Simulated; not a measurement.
**GaP (F-43m): band structure, by script**

Wanted for GaP (F-43m): a band structure.

All numbers are computed with the Python package of the program. Level of theory: DFT PBE, plane waves, PAW.

**What was measured.**

“Stacking defects in GaP nanowires: Electronic structure and optical properties”, 2018, arxiv:1810.01194 quotes, for a bulk crystal of GaP at 10 K: band gap 2.34 eV (indirect).

The runs below are set against these values where they give the same quantity.

## Step 1: The system

Symmetry: F-43m, No. 216, cubic system. The conventional cell has a = 5.451 Å, b = 5.451 Å, c = 5.451 Å, α = 90.00°, β = 90.00°, γ = 90.00°. Around Ga (site symmetry -43m) lie 4 P at 2.36 Å. P (site symmetry -43m) has 4 Ga at 2.36 Å as nearest neighbours.

No structure file is read: the coordinates are typed or built in the script.

## Step 2: The script

gap.py

```python
"""Bands of GaP along a path through the zone."""

from collections import Counter
import warnings

import dft
import numpy as np
from pymatgen.core import Lattice, Structure
from pymatgen.core import Structure
from pymatgen.io.ase import AseAtomsAdaptor

warnings.simplefilter("ignore", dft.DeckWarning)

pmg_structure = Structure(
    Lattice([[0.0, 2.72525, 2.72525], [2.72525, 0.0, 2.72525], [2.72525, 2.72525, 0.0]]),
    ["Ga", "P"],
    [
        [0.0, 0.0, 0.0],
        [0.25, 0.25, 0.25],
    ],
)
xtal = dft.Crystal.from_ase(AseAtomsAdaptor.get_atoms(pmg_structure))

# vertices of the path, as fractions of the reciprocal vectors
path = [
    ("K", (-0.375, 0.0, 0.375)),
    ("G", (0.0, 0.0, 0.0)),
    ("L", (0.0, 0.0, 0.5)),
    ("W", (-0.5, -0.25, 0.25)),
    ("X", (-0.5, -0.5, 0.0)),
]
base = xtal.calculation()
base = base.basis(450)
base = base.functional("PBE")
base = base.kpoints(mesh=(6, 6, 6), center="gamma")
base = base.occupations("fixed").band_structure([point for _, point in path], intervals=8)
base = base.scf(extra_bands=6)
base = base.stress()
result = base.run(threads=1)
report = result.report

n_atoms = len(report["lattice"]["sites"])
print("F =", round(report["free_energy_ev"], 4), "eV for", n_atoms, "atoms")
print("E(sigma -> 0) =", round(report["energy_sigma0_ev"], 4), "eV, TS =", round(report["entropy_ts_ev"], 5), "eV")
print("closed by", report["closed_by"], "after", report["n_iterations"], "iterations")

final = Structure(result.lattice.cell_ang, [s.symbol for s in result.lattice.sites], [s.position_frac for s in result.lattice.sites])
# first shell of each atom, within 15 % of its shortest distance
for index, site in enumerate(final):
    near = final.get_neighbors(site, 4.5)
    edge = 1.15 * min(n.nn_distance for n in near)
    shell = Counter((round(n.nn_distance, 2), n.specie.symbol) for n in near if n.nn_distance < edge)
    print(f"{index:2d} {site.specie.symbol:2s}", ", ".join(f"{count} {symbol} at {d:.2f}" for (d, symbol), count in sorted(shell.items())))

# principal values and the von Mises stress of the deviator
principal = np.linalg.eigvalsh(np.array(report["stress_gpa"]))
mises = np.sqrt(0.5 * sum((principal[i] - principal[i - 1]) ** 2 for i in range(3)))
print("principal stresses (GPa, compression positive):", np.round(principal, 3))
print(f"mean {principal.mean():.3f} GPa, von Mises {mises:.3f} GPa, PV = {principal.mean() * report['setup']['cell_volume_ang3'] / 160.21766:.4f} eV")

bands = result.band_structure()
fermi = bands.fermi_energy_ev
print(f"zero of the bands: {fermi:.3f} eV, the Fermi level found on the SCF mesh")
for spin, channel in enumerate(bands.channels):
    print("channel", spin, "- computed levels within 6 eV of the Fermi level")
    for i, (label, _) in enumerate(path):
        levels = channel.eigenvalues_ev[i * 8] - fermi
        print(f"  {label:3s}", " ".join(f"{e:7.3f}" for e in levels if abs(e) < 6))
```

## Step 3: The run

On the command line:

```console
$ python gap.py
```

The log of the run:

```text
F = -4539.5351 eV for 2 atoms
E(sigma -> 0) = -4539.5351 eV, TS = 0.0 eV
closed by deck_thresholds after 7 iterations
 0 Ga 4 P at 2.36
 1 P  4 Ga at 2.36
principal stresses (GPa, compression positive): [2.528 2.528 2.528]
mean 2.528 GPa, von Mises 0.000 GPa, PV = 0.6388 eV
zero of the bands: 7.092 eV, the Fermi level found on the SCF mesh
channel 0 - computed levels within 6 eV of the Fermi level
  K    -3.938  -2.256   2.185   4.796
  G     0.000   0.000   0.000   1.827   3.881   3.881   3.881
  L    -1.119  -1.119   1.671   4.710   4.710
  W    -3.576  -3.422   4.699   4.861
  X    -2.685  -2.685   1.651   1.821
```

Run time: 3.2 s. Hardware: 1 thread of Arm Neoverse V1, shared host; peak memory 0.4 GiB.

## Step 4: What the engine kept of the run

From the engine's report, whether the script printed it or not:

```tsv
item	value
SCF cycles in all	7
k-points solved	16
plane waves	893
bands	15
valence electrons	18
free energy (eV)	-4539.53507
Fermi level (eV)	7.092
lowest empty less highest filled level on the mesh, by band count (eV)	1.651
pressure (GPa; positive when compressed)	2.53
```

## Step 5: Bands along the path

The run's results hold a band table, bands.tsv.

bands.tsv at the labelled points (eV, zero at the valence-band top; the bands nearest the gap):

```
point  band 6  band 7  band 8  band 9  band 10  band 11  band 12  band 13
    K   -9.56   -6.55   -3.94   -2.26     2.19     4.80     8.23     8.25
    Γ  -12.49    0.00    0.00    0.00     1.83     3.88     3.88     3.88
    L  -10.43   -6.64   -1.12   -1.12     1.67     4.71     4.71     8.28
    W   -9.43   -6.55   -3.58   -3.42     4.70     4.86     6.10     6.14
    X   -9.53   -6.76   -2.68   -2.68     1.65     1.82    10.57    10.57
```

Highest filled and lowest empty level along the path:

```
distance (1/Å)  highest filled (eV)  lowest empty (eV)
          0.00                -2.26               2.19
          0.61                -0.66               3.29
          1.22                 0.00               1.83
          1.72                -0.66               2.16
          2.22                -1.12               1.67
          2.63                -1.94               3.45
          3.04                -3.42               4.70
          3.32                -3.09               2.77
          3.61                -2.68               1.65
```

## Step 6: Summary of results

| quantity | value |
| --- | --- |
| free energy | -4539.5351 eV (-2269.7675 eV/atom) |
| pressure | 2.53 GPa |
| gap on the path | 1.65 eV, indirect |
| valence top / conduction bottom | at Γ / at X |

**Reading.** Along this path the gap is 1.65 eV and indirect, from the valence top at Γ to the conduction bottom at X. A measured gap of GaP is 2.34 eV (indirect; 10 K; quoted in “Stacking defects in GaP nanowires: Electronic structure and optical properties”, 2018, arxiv:1810.01194); the calculated 1.65 eV misses it by -29.4 %. Semilocal functionals underestimate gaps, which is the main cause of such a shortfall; excitons and temperature, left out, lower measured gaps and so can't explain it. The pressure of 2.5 GPa means that the cell would grow if relaxed at this level. Reading the output:
- With fixed filling the reported Fermi level is the top filled level among the k-points of the SCF.
- Gaps and levels are Kohn-Sham values on a finite set of k-points, without spin-orbit coupling.
